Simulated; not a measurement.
# Hf2Ni: structure and electronic properties, part 2 of 3

Aim: for Hf2Ni, find the equilibrium cell and compute bands, density of states and charges.

DFT PBEsol, scalar-relativistic, plane waves, PAW. The steps go on from the part before.

## (3) The relaxation

File input.yaml:

```yaml
crystal:
  lattice:
    - [-3.2025, 3.2025, 2.626]
    - [3.2025, -3.2025, 2.626]
    - [3.2025, 3.2025, -2.626]
  atoms:
    - { symbol: Hf, position: [0.663, 0.163, 0.826] }
    - { symbol: Hf, position: [0.163, 0.337, 0.5] }
    - { symbol: Hf, position: [0.337, 0.837, 0.174] }
    - { symbol: Hf, position: [0.837, 0.663, 0.5] }
    - { symbol: Ni, position: [0.25, 0.25, 0.0] }
    - { symbol: Ni, position: [0.75, 0.75, 0.0] }
basis:
  ecutwfc: 420
kpoints:
  mp_grid: { grid: [10, 10, 10] }
hamiltonian:
  xc: pbesol
scf:
  occupations: { method: gaussian, width: 0.1 }
output:
  forces: true
  stress: true
  eigenvalues: true
relax:
  adjacent_minimum: "off"
  f_tol: 0.005
  max_steps: 80
  cell: { stress_tol: 0.05 }
```

Command:

```sh
dft run input.yaml --threads 1 --pin off --max-ram 2560MiB --backend cpu --events-out ev --progress --plain --runs-dir out
```

Log:

```text
Warning: RAYON_NUM_THREADS=1 ignored (pool sized by the plan → 1); use --threads N
Engine: dft, aarch64-unknown-linux-gnu
Pseudopotentials: kind: paw
Pseudopotential: Hf, paw, valence charge 26, recommended cutoff 420 eV (normal), Hf.paw
Pseudopotential: Ni, paw, valence charge 18, recommended cutoff 420 eV (normal), Ni.paw
Functional definition: PBEsol
  exchange = pbesol_x
  correlation = pbesol_c
Crystal: 6 atoms, lattice volume = 107.729 Å³
Basis set: ecut = 420 eV, 2137 PW (Γ), exchange–correlation on 72×72×72 points (8 copies of the dense FFT grid, shifted against one another)
Bands: 84, of which v1, the nominal top of the filled ones, is band 70 counted from 1 (69 counted from 0)
Symmetry: 16 space group operations
Space group: I4/mcm (ITA 140), of the structure as read, at distance tolerance 4.8e-5 Å
k-points: 102 of 1000
Non-local potential: Hf, projectors of the file, l = 0: 3, l = 1: 2, l = 2: 2, l = 3: 3
Non-local potential: Ni, projectors of the file, l = 0: 3, l = 1: 2, l = 2: 3, l = 3: 1
PAW form: soft (Blöchl's): semilocal exchange-correlation on the pseudo side does not see the compensation charge
PAW frozen core: Hf, regenerated for the run's functional, and the local potential with it (the file was generated under x = pbe(κ = 0.804, μ = 0.2195149727645171), c = pbe(β = 0.06672455060314922))
PAW frozen core: Ni, regenerated for the run's functional, and the local potential with it (the file was generated under x = pbe(κ = 0.804, μ = 0.2195149727645171), c = pbe(β = 0.06672455060314922))
PAW one-centre angular grid: Hf, 590 points (default); XC on 64 Gauss nodes
PAW one-centre angular grid: Ni, 590 points (default); XC on 64 Gauss nodes
Initial density: superposition of atomic densities (neutral atoms: chi_scale 0, normalization atom), corrected by the library's trained network
Initial wavefunctions: pseudopotential atomic-orbital guess
Functional: x = pbesol(κ = 0.804, μ = 0.12345679012345678), c = pbesol(β = 0.046)
SCF iter   1: F=—  HF=-74004.098093 eV  |F-HF|=—  |Δ(HF+E_count)|=         —  Δρ=1.86e-2  dr2=3.18e-1  ethr=1.77e-3  ⟨swp⟩=4.9  Hψ=24905  notcnv=0  defer=49
preconditioner: auto → Kerker (q_TF=auto, 2.850 Å⁻¹)  [metal: Δε(μ)=0.005 eV  Ē_g=15.418 eV  σ=0.100 eV  W_gap=0.03  n_scr=46 (ndim 8)  ℏωp=38.5 eV  f_vac=0.000  D(μ)=5.87/eV (n_scr^D=62)]
SCF iter   2: F=—  HF=-74004.080451 eV  |F-HF|=—  |Δ(HF+E_count)|=   1.76e-2  Δρ=6.41e-3  dr2=5.25e-2  ethr=2.27e-4  ⟨swp⟩=2.0  Hψ=10430  notcnv=0  defer=195
SCF iter   3: F=—  HF=-74004.076918 eV  |F-HF|=—  |Δ(HF+E_count)|=   3.53e-3  Δρ=1.99e-3  dr2=7.56e-3  ethr=3.75e-5  ⟨swp⟩=1.0  Hψ=7940  notcnv=0  defer=195
SCF iter   4: F=—  HF=-74004.076227 eV  |F-HF|=—  |Δ(HF+E_count)|=   6.91e-4  Δρ=5.01e-4  dr2=6.01e-4  ethr=5.40e-6  ⟨swp⟩=2.0  Hψ=11960  notcnv=0  defer=195
SCF iter   5: F=—  HF=-74004.075910 eV  |F-HF|=—  |Δ(HF+E_count)|=   3.17e-4  Δρ=2.80e-4  dr2=6.36e-5  ethr=4.29e-7  ⟨swp⟩=2.0  Hψ=14775  notcnv=0  defer=195
SCF iter   6: F=—  HF=-74004.075903 eV  |F-HF|=—  |Δ(HF+E_count)|=   7.31e-6  Δρ=5.24e-5  dr2=3.56e-6  ethr=4.54e-8  ⟨swp⟩=2.1  Hψ=13993  notcnv=0  defer=195
SCF iter   7: F=—  HF=-74004.075902 eV  |F-HF|=—  |Δ(HF+E_count)|=   1.84e-7  Δρ=2.13e-5  dr2=4.61e-7  ethr=2.55e-9  ⟨swp⟩=2.2  Hψ=12009  notcnv=0  defer=195
SCF iter   8: F=-74004.075902 eV  HF=-74004.075902 eV  |F-HF|=6.16e-9  |Δ(HF+E_count)|=   7.23e-8  Δρ=4.60e-6  dr2=1.58e-8  ethr=7.14e-11  ⟨swp⟩=11.2  Hψ=41478  notcnv=0
SCF 1 converged in 8 iterations: F = -74004.075902 eV  dr2 = 1.58e-8
relax step   1: F+E_penalty+E_count = -74004.07590236 eV  Δ(F+E_penalty+E_count) = +0.000e0 eV  max|allowed force component| = 1.451e-1 eV/Å  Δτ_max = 0.0000 Å  P = -5.234 GPa  Ω = 107.729 Å³  (8 SCF iters, dr2 threshold 1.00e-7 eV, accepted)
Crystal: 6 atoms, lattice volume = 98.754 Å³
Basis set: ecut = 420 eV, 1945 PW (Γ), exchange–correlation on 72×72×72 points (8 copies of the dense FFT grid, shifted against one another)
Initial density: handed on by an earlier stage of this run
Initial wavefunctions: those handed on with the density
iter 1 solved again at ethr=9.19e-4 eV; its pass at ethr=3.10e-3 eV (dr2=1.29e0 eV) is discarded
SCF iter   1: F=—  HF=-74004.123409 eV  |F-HF|=—  |Δ(HF+E_count)|=         —  Δρ=3.95e-2  dr2=1.29e0  ethr=9.19e-4  ⟨swp⟩=1.1  Hψ=35078  notcnv=0
preconditioner: auto → Kerker (q_TF=auto, 2.892 Å⁻¹)  [metal: Δε(μ)=0.002 eV  Ē_g=15.550 eV  σ=0.100 eV  W_gap=0.01  n_scr=46 (ndim 8)  ℏωp=40.2 eV  f_vac=0.000  D(μ)=5.24/eV (n_scr^D=46)]
SCF iter   2: F=—  HF=-74004.049389 eV  |F-HF|=—  |Δ(HF+E_count)|=   7.40e-2  Δρ=1.33e-2  dr2=1.96e-1  ethr=9.19e-4  ⟨swp⟩=2.0  Hψ=9884  notcnv=0
SCF iter   3: F=—  HF=-74004.033794 eV  |F-HF|=—  |Δ(HF+E_count)|=   1.56e-2  Δρ=3.80e-3  dr2=2.10e-2  ethr=1.40e-4  ⟨swp⟩=1.0  Hψ=8570  notcnv=0
SCF iter   4: F=—  HF=-74004.032249 eV  |F-HF|=—  |Δ(HF+E_count)|=   1.54e-3  Δρ=1.22e-3  dr2=2.82e-3  ethr=1.50e-5  ⟨swp⟩=2.0  Hψ=13331  notcnv=0
SCF iter   5: F=—  HF=-74004.031436 eV  |F-HF|=—  |Δ(HF+E_count)|=   8.13e-4  Δρ=7.16e-4  dr2=4.70e-4  ethr=2.01e-6  ⟨swp⟩=2.0  Hψ=14298  notcnv=0
SCF iter   6: F=—  HF=-74004.031366 eV  |F-HF|=—  |Δ(HF+E_count)|=   7.05e-5  Δρ=2.83e-4  dr2=6.85e-5  ethr=3.36e-7  ⟨swp⟩=2.0  Hψ=14971  notcnv=0
SCF iter   7: F=—  HF=-74004.031365 eV  |F-HF|=—  |Δ(HF+E_count)|=   9.65e-7  Δρ=6.93e-5  dr2=3.01e-6  ethr=4.90e-8  ⟨swp⟩=2.2  Hψ=13976  notcnv=0
SCF iter   8: F=—  HF=-74004.031357 eV  |F-HF|=—  |Δ(HF+E_count)|=   8.11e-6  Δρ=1.97e-5  dr2=2.31e-7  ethr=4.29e-10  ⟨swp⟩=8.1  Hψ=44754  notcnv=0
SCF iter   9: F=-74004.031356 eV  HF=-74004.031356 eV  |F-HF|=3.54e-8  |Δ(HF+E_count)|=   2.55e-7  Δρ=2.72e-6  dr2=1.10e-8  ethr=1.65e-10  ⟨swp⟩=5.0  Hψ=32942  notcnv=0
SCF 2 converged in 9 iterations: F = -74004.031356 eV  dr2 = 1.10e-8
relax step   2: F+E_penalty+E_count = -74004.03135623 eV  Δ(F+E_penalty+E_count) = +4.455e-2 eV  max|allowed force component| = 1.920e-1 eV/Å  Δτ_max = 0.0227 Å  P = +7.896 GPa  Ω = 98.754 Å³  energy of the carried Pulay correction = +2.680e-3 eV  (9 SCF iters, dr2 threshold 6.00e-7 eV, rejected (line search))
Crystal: 6 atoms, lattice volume = 104.191 Å³
Basis set: ecut = 420 eV, 2057 PW (Γ), exchange–correlation on 72×72×72 points (8 copies of the dense FFT grid, shifted against one another)
iter 1 solved again at ethr=3.89e-4 eV; its pass at ethr=3.10e-3 eV (dr2=5.44e-1 eV) is discarded
SCF iter   1: F=—  HF=-74004.190794 eV  |F-HF|=—  |Δ(HF+E_count)|=         —  Δρ=2.48e-2  dr2=5.50e-1  ethr=3.89e-4  ⟨swp⟩=1.1  Hψ=34911  notcnv=0
preconditioner: auto → Kerker (q_TF=auto, 2.866 Å⁻¹)  [metal: Δε(μ)=0.005 eV  Ē_g=15.510 eV  σ=0.100 eV  W_gap=0.03  n_scr=46 (ndim 8)  ℏωp=39.2 eV  f_vac=0.000  D(μ)=5.45/eV (n_scr^D=46)]
SCF iter   2: F=—  HF=-74004.157096 eV  |F-HF|=—  |Δ(HF+E_count)|=   3.37e-2  Δρ=6.94e-3  dr2=6.43e-2  ethr=3.89e-4  ⟨swp⟩=2.0  Hψ=9718  notcnv=0
SCF iter   3: F=—  HF=-74004.151518 eV  |F-HF|=—  |Δ(HF+E_count)|=   5.58e-3  Δρ=2.01e-3  dr2=7.50e-3  ethr=4.59e-5  ⟨swp⟩=1.0  Hψ=8568  notcnv=0
SCF iter   4: F=—  HF=-74004.151092 eV  |F-HF|=—  |Δ(HF+E_count)|=   4.27e-4  Δρ=6.45e-4  dr2=5.28e-4  ethr=5.35e-6  ⟨swp⟩=2.4  Hψ=12819  notcnv=0
SCF iter   5: F=—  HF=-74004.151001 eV  |F-HF|=—  |Δ(HF+E_count)|=   9.10e-5  Δρ=3.29e-4  dr2=8.95e-5  ethr=3.77e-7  ⟨swp⟩=2.0  Hψ=15334  notcnv=0
SCF iter   6: F=—  HF=-74004.150921 eV  |F-HF|=—  |Δ(HF+E_count)|=   8.04e-5  Δρ=1.48e-4  dr2=3.18e-5  ethr=6.39e-8  ⟨swp⟩=2.0  Hψ=13845  notcnv=0
SCF iter   7: F=—  HF=-74004.150916 eV  |F-HF|=—  |Δ(HF+E_count)|=   4.36e-6  Δρ=3.44e-5  dr2=8.73e-7  ethr=2.27e-8  ⟨swp⟩=2.0  Hψ=10404  notcnv=0
SCF iter   8: F=—  HF=-74004.150917 eV  |F-HF|=—  |Δ(HF+E_count)|=   7.25e-7  Δρ=5.13e-6  dr2=2.45e-8  ethr=6.24e-10  ⟨swp⟩=2.0  Hψ=14675  notcnv=0
SCF iter   9: F=—  HF=-74004.150917 eV  |F-HF|=—  |Δ(HF+E_count)|=   8.95e-9  Δρ=1.29e-6  dr2=2.13e-9  ethr=1.75e-11  ⟨swp⟩=2.0  Hψ=14780  notcnv=0
SCF iter  10: F=—  HF=-74004.150917 eV  |F-HF|=—  |Δ(HF+E_count)|=  2.76e-10  Δρ=8.84e-7  dr2=8.32e-10  ethr=1.52e-12  ⟨swp⟩=2.0  Hψ=15056  notcnv=0
SCF iter  11: F=-74004.150917 eV  HF=-74004.150917 eV  |F-HF|=5.82e-11  |Δ(HF+E_count)|=  3.20e-10  Δρ=1.54e-7  dr2=1.42e-11  ethr=1.00e-12  ⟨swp⟩=4.6  Hψ=39515  notcnv=0
the search or the solves at the SCF's close seem to have found levels that the self-consistency loop had missed (the run counts 1). By its estimate they hold under 1e-12 electrons; where the run keeps them, the occupations were computed again with them
SCF 3 converged in 11 iterations: F = -74004.150917 eV  dr2 = 1.42e-11
relax step   3: F+E_penalty+E_count = -74004.15091693 eV  Δ(F+E_penalty+E_count) = -7.501e-2 eV  max|allowed force component| = 3.359e-2 eV/Å  Δτ_max = 0.0142 Å  P = -0.696 GPa  Ω = 104.191 Å³  energy of the carried Pulay correction = +1.029e-3 eV  (11 SCF iters, accepted)
[... 11 lines left out ...]
relax step   4: F+E_penalty+E_count = -74004.15308326 eV  Δ(F+E_penalty+E_count) = -2.166e-3 eV  max|allowed force component| = 5.468e-3 eV/Å  Δτ_max = 0.0061 Å  P = -0.012 GPa  Ω = 103.623 Å³  energy of the carried Pulay correction = +1.198e-3 eV  (6 SCF iters, dr2 threshold 6.00e-7 eV, accepted)
[... 10 lines left out ...]
relax step   5: F+E_penalty+E_count = -74004.15310446 eV  Δ(F+E_penalty+E_count) = -2.120e-5 eV  max|allowed force component| = 1.461e-4 eV/Å  Δτ_max = 0.0009 Å  P = +0.001 GPa  Ω = 103.603 Å³  energy of the carried Pulay correction = +1.204e-3 eV  (6 SCF iters, dr2 threshold 1.87e-9 eV, accepted)
Initial wavefunctions: pseudopotential atomic-orbital guess (no wavefunctions were taken with the density)
iter 1 solved again at ethr=1.13e-8 eV; its pass at ethr=3.10e-3 eV (dr2=1.59e-5 eV) is discarded
SCF iter   1: F=—  HF=-74004.151867 eV  |F-HF|=—  |Δ(HF+E_count)|=         —  Δρ=5.14e-5  dr2=3.89e-7  ethr=1.13e-8  ⟨swp⟩=5.7  Hψ=60913  notcnv=0
preconditioner: auto → Kerker (q_TF=auto, 2.869 Å⁻¹)  [metal: Δε(μ)=0.006 eV  Ē_g=15.493 eV  σ=0.100 eV  W_gap=0.03  n_scr=46 (ndim 8)  ℏωp=39.3 eV  f_vac=0.000  D(μ)=5.71/eV (n_scr^D=62)]
SCF iter   2: F=—  HF=-74004.151871 eV  |F-HF|=—  |Δ(HF+E_count)|=   3.66e-6  Δρ=3.55e-5  dr2=5.81e-7  ethr=2.78e-10  ⟨swp⟩=3.5  Hψ=20038  notcnv=0
SCF iter   3: F=—  HF=-74004.151871 eV  |F-HF|=—  |Δ(HF+E_count)|=   1.31e-7  Δρ=2.02e-5  dr2=1.49e-7  ethr=2.78e-10  ⟨swp⟩=2.0  Hψ=14579  notcnv=0
SCF iter   4: F=—  HF=-74004.151871 eV  |F-HF|=—  |Δ(HF+E_count)|=   9.28e-9  Δρ=4.01e-6  dr2=1.01e-8  ethr=1.07e-10  ⟨swp⟩=2.0  Hψ=14116  notcnv=0
SCF iter   5: F=—  HF=-74004.151871 eV  |F-HF|=—  |Δ(HF+E_count)|=  5.82e-11  Δρ=8.63e-7  dr2=4.11e-10  ethr=7.21e-12  ⟨swp⟩=2.3  Hψ=15089  notcnv=0
SCF iter   6: F=—  HF=-74004.151871 eV  |F-HF|=—  |Δ(HF+E_count)|=  1.46e-11  Δρ=2.11e-7  dr2=2.51e-11  ethr=1.00e-12  ⟨swp⟩=7.9  Hψ=48922  notcnv=0
SCF iter   7: F=-74004.151871 eV  HF=-74004.151871 eV  |F-HF|=0.00e0  |Δ(HF+E_count)|=  4.37e-11  Δρ=4.62e-8  dr2=3.02e-12  ethr=1.00e-12  ⟨swp⟩=5.8  Hψ=36887  notcnv=0
SCF 6 converged in 7 iterations: F = -74004.151871 eV  dr2 = 3.02e-12
relax step   6: F+E_penalty+E_count = -74004.15187082 eV  Δ(F+E_penalty+E_count) = +1.234e-3 eV  max|allowed force component| = 1.962e-4 eV/Å  Δτ_max = 0.0000 Å  P = +0.004 GPa  Ω = 103.603 Å³  stress off target by 4.58e-3 GPa  SCF on the basis re-selected at this cell (its energy is not comparable with the rows above)  (7 SCF iters)
basis re-selected at this cell: Δ(F+E_penalty+E_count) = +1.234e-3 eV, ΔP = +0.003 GPa vs the last step (what re-selecting the basis moved, of the pressure what is left beyond the Pulay correction that the steps carried, after the strain that the cell walked since its last selection, with what the two solves' SCF thresholds leave and, on support functions, any second-order correction that the steps lacked; it is no measure of the basis error at this ecutwfc). This SCF's stress stands 4.58e-3 GPa from its target on what of the cell is left free (relax.cell.stress_tol is 5.00e-2 GPa) and its largest allowed force component is 1.96e-4 eV/Å (relax.f_tol is 5.00e-3 eV/Å): within both
SCF converged after 7 iterations
Free energy (F): -74004.151871 eV
Harris-Foulkes:  -74004.151871 eV  (|F-HF|=0.00e0)
Internal energy: -74004.123330 eV  (E = F + TS)
E sigma→0 (E₀):  -74004.137600 eV
Entropy (-TS):   -0.028541 eV (-4.757 meV/atom)
Fermi energy:    20.737772 eV
--- Per-component energies (eV) ---
  E_band       = -206.693054
  E_kinetic    = 2273.599747
  E_local      = -26423.356799  (includes V_loc(G=0)·N_el)
  E_nonlocal   = -3687.216272
  E_hartree    = 12143.620202
  E_xc         = -1364.663853
  E_vxc        = -1288.754578  (∫ρ·V_xc dr)
  E_paw        = -30417.062015  (= ΣΔE_a)
  E_vpaw       = 4631.793327  (= ΣTr[D̂ρ^β])
  E_aug_tail   = 0.000997  (compensation charges beyond the density's cutoff)
  E_ewald      = -26534.444281
  E_core_change = 5.398944  (= ΣΔE_core)
  E_smearing   = -0.028541  (= −TS)
  E_closure    = -0.000000  (closes the sum)
  Σ components = -74004.151871   (vs F -74004.151871, Δ=0.00e0)
--- Forces (eV/Å), atoms counted from 1 ---
  atom   1  Hf     0.00019624     0.00019624     0.00000000
  atom   2  Hf    -0.00019624     0.00019624     0.00000000
  atom   3  Hf    -0.00019624    -0.00019624     0.00000000
  atom   4  Hf     0.00019624    -0.00019624     0.00000000
  atom   5  Ni     0.00000000    -0.00000000     0.00000000
  atom   6  Ni     0.00000000     0.00000000     0.00000000
  max |Σ_I F_I| component: 2.08e-17 eV/Å
--- Stress (GPa, compression-positive) ---
        0.004581      -0.000000       0.000000
       -0.000000       0.004581       0.000000
        0.000000       0.000000       0.003858
  P = ⅓ Tr σ = 0.0043 GPa (0.043 kbar)
--- Band table (eV; the first three rows and the last of 102) ---
  k-point 0: bands = ["-82.4507", "-82.4433", "-43.0593", "-42.9769", "-42.9711", "-42.9711", "-42.9630", "-42.9630", "-40.6590", "-40.6168", "-40.5698", "-40.5698", "-9.6451", "-9.5568", "-9.5293", "-9.5293", "-9.4356", "-9.4356", "-9.2963", "-9.2182", "-9.2045", "-8.9937", "-8.9937", "-8.9348", "9.3627", "9.3659", "9.3672", "9.3754", "9.3864", "9.3925", "9.3925", "9.4010", "9.4095", "9.4103", "9.4123", "9.4129", "9.4129", "9.4138", "9.4138", "9.4219", "9.4219", "9.4277", "9.4277", "9.4315", "9.4321", "9.4352", "9.4387", "9.4410", "9.4463", "9.4463", "9.4519", "9.4519", "12.8582", "16.8511", "16.8877", "17.2341", "17.2341", "17.8420", "18.3435", "18.3793", "18.4334", "19.1050", "19.1050", "19.2104", "19.8236", "19.8236", "19.9212", "20.4607", "20.4607", "20.8229", "20.8461", "21.0729", "21.0729", "21.2373", "22.9543", "22.9571", "22.9789", "23.6491", "23.6491", "25.6761", "26.1885", "26.1885", "26.8264", "26.9423"]
  k-point 1: bands = ["-82.4507", "-82.4433", "-43.0593", "-42.9770", "-42.9713", "-42.9711", "-42.9630", "-42.9630", "-40.6574", "-40.6167", "-40.5714", "-40.5698", "-9.6370", "-9.5712", "-9.5408", "-9.5298", "-9.4339", "-9.4135", "-9.2903", "-9.2121", "-9.2027", "-9.0117", "-8.9939", "-8.9383", "9.3631", "9.3667", "9.3681", "9.3757", "9.3848", "9.3924", "9.3942", "9.4009", "9.4064", "9.4070", "9.4117", "9.4135", "9.4146", "9.4154", "9.4164", "9.4214", "9.4218", "9.4279", "9.4291", "9.4314", "9.4328", "9.4347", "9.4387", "9.4403", "9.4453", "9.4463", "9.4506", "9.4524", "12.9678", "16.8039", "16.9020", "17.2798", "17.2799", "17.7726", "18.3256", "18.3376", "18.3709", "19.1095", "19.1280", "19.1352", "19.7117", "19.9122", "19.9135", "20.3327", "20.5082", "20.7869", "20.8182", "21.0806", "21.0831", "21.2791", "22.9798", "23.0588", "23.0712", "23.5818", "23.5875", "25.7474", "25.9681", "26.3132", "26.8655", "27.2571"]
  k-point 2: bands = ["-82.4507", "-82.4433", "-43.0595", "-42.9770", "-42.9717", "-42.9710", "-42.9630", "-42.9630", "-40.6528", "-40.6162", "-40.5759", "-40.5697", "-9.6129", "-9.5931", "-9.5674", "-9.5311", "-9.4272", "-9.3728", "-9.2782", "-9.2301", "-9.1644", "-9.0604", "-8.9951", "-8.9489", "9.3637", "9.3681", "9.3713", "9.3775", "9.3834", "9.3910", "9.3955", "9.4012", "9.4018", "9.4040", "9.4116", "9.4149", "9.4161", "9.4176", "9.4188", "9.4210", "9.4217", "9.4282", "9.4296", "9.4322", "9.4331", "9.4341", "9.4384", "9.4404", "9.4431", "9.4463", "9.4470", "9.4534", "13.2879", "16.6469", "17.0431", "17.3217", "17.4030", "17.5673", "18.0971", "18.3353", "18.3522", "18.8211", "19.1206", "19.1897", "19.5337", "19.8959", "20.0270", "20.1425", "20.6283", "20.6641", "20.7828", "21.0841", "21.1160", "21.2977", "23.0550", "23.3353", "23.3571", "23.4353", "23.4361", "25.6486", "25.9183", "26.5483", "26.9630", "27.5236"]
  k-point 101: bands = ["-82.4507", "-82.4433", "-43.0603", "-42.9770", "-42.9725", "-42.9725", "-42.9630", "-42.9630", "-40.6095", "-40.6095", "-40.5986", "-40.5931", "-9.7627", "-9.6397", "-9.5245", "-9.3951", "-9.3432", "-9.3432", "-9.3025", "-9.1603", "-9.1421", "-9.1421", "-9.0271", "-9.0271", "9.3835", "9.3835", "9.3872", "9.3880", "9.3880", "9.3902", "9.3964", "9.3993", "9.3994", "9.3994", "9.4057", "9.4113", "9.4143", "9.4143", "9.4151", "9.4189", "9.4189", "9.4225", "9.4234", "9.4238", "9.4318", "9.4392", "9.4392", "9.4393", "9.4393", "9.4412", "9.4449", "9.4510", "16.2304", "16.7216", "16.7216", "17.0374", "17.1061", "17.8591", "17.8591", "18.0767", "18.1896", "18.2732", "18.3320", "18.3736", "19.1033", "19.1033", "19.8017", "20.1525", "20.1525", "20.2244", "20.7980", "21.9252", "21.9474", "22.3426", "22.4212", "22.4212", "23.6167", "24.1775", "24.1775", "24.2287", "25.9810", "26.0822", "26.0822", "26.1093"]
--- Relaxed structure (5 steps of the walk, 4 accepted, 1 SCFs on fresh bases) ---
  F+E_penalty+E_count = -74004.15187082 eV   max|allowed force component| = 1.962e-4 eV/Å   (the final SCF, on the basis selected at the relaxed cell)
  cell:  # Å, volume = 103.6030 Å³
    - [-3.1738915550859397, 3.1738915550859397, 2.5711539443214013]
    - [3.1738915550859397, -3.1738915550859397, 2.5711539443214013]
    - [3.1738915550859397, 3.1738915550859397, -2.5711539443214013]
  atoms:
    - { symbol: Hf, position: [0.6637845074385653, 0.1637845074385653, 0.8275690148771306] }
    - { symbol: Hf, position: [0.16378450743856535, 0.3362154925614346, 0.5] }
    - { symbol: Hf, position: [0.3362154925614348, 0.8362154925614347, 0.17243098512286928] }
    - { symbol: Hf, position: [0.8362154925614347, 0.6637845074385655, 0.5] }
    - { symbol: Ni, position: [0.24999999999999997, 0.24999999999999997, 6.770973754788475e-20] }
    - { symbol: Ni, position: [0.75, 0.75, 6.770973754788476e-20] }
```


Step by step:

| step | E - E(step 1) (eV/cell) | largest force component (eV/Å) | pressure (GPa) | volume (Å³) |
| --- | --- | --- | --- | --- |
| 1 | 0.0000 | 0.1451 | -5.23 | 107.73 |
| 2 | 0.0445 | 0.1920 | 7.90 | 98.75 |
| 3 | -0.0750 | 0.0336 | -0.70 | 104.19 |
| 4 | -0.0772 | 0.0055 | -0.01 | 103.62 |
| 5 | -0.0772 | 0.0001 | 0.00 | 103.60 |
| 6 | -0.0760 | 0.0002 | 0.00 | 103.60 |

Step 1 is the start. Step 6 repeats the geometry before it on a plane-wave basis chosen anew for that cell, so its energy need not be comparable with the rows above. Step 2 was tried and not accepted.

Lengths and angles in the start's conventional setting:

|  | before | after | change |
| --- | --- | --- | --- |
| a (Å) | 6.405 | 6.348 | -0.9 % |
| b (Å) | 6.405 | 6.348 | -0.9 % |
| c (Å) | 5.252 | 5.142 | -2.1 % |
| volume (Å³/atom) | 17.95 | 17.27 | -3.8 % |
| shortest distance (Å) | 2.626 | 2.571 | -2.1 % |
| space group (0.01 Å) | I4/mcm | I4/mcm | same |

Forces and stress were held to the start's 16 operations: a distortion of lower symmetry was not tested.

(Part 2 of 3 ends here.)

Wall time of the runs with 6 atoms in the input: PBEsol single point (2 runs), 40 s to 5.6 min each; PBEsol cell relaxation, 8 min. They ran on one thread of Arm Neoverse V1. The times give a sense of scale, and aren't a controlled comparison. The hosts were shared, and the program was a development build.
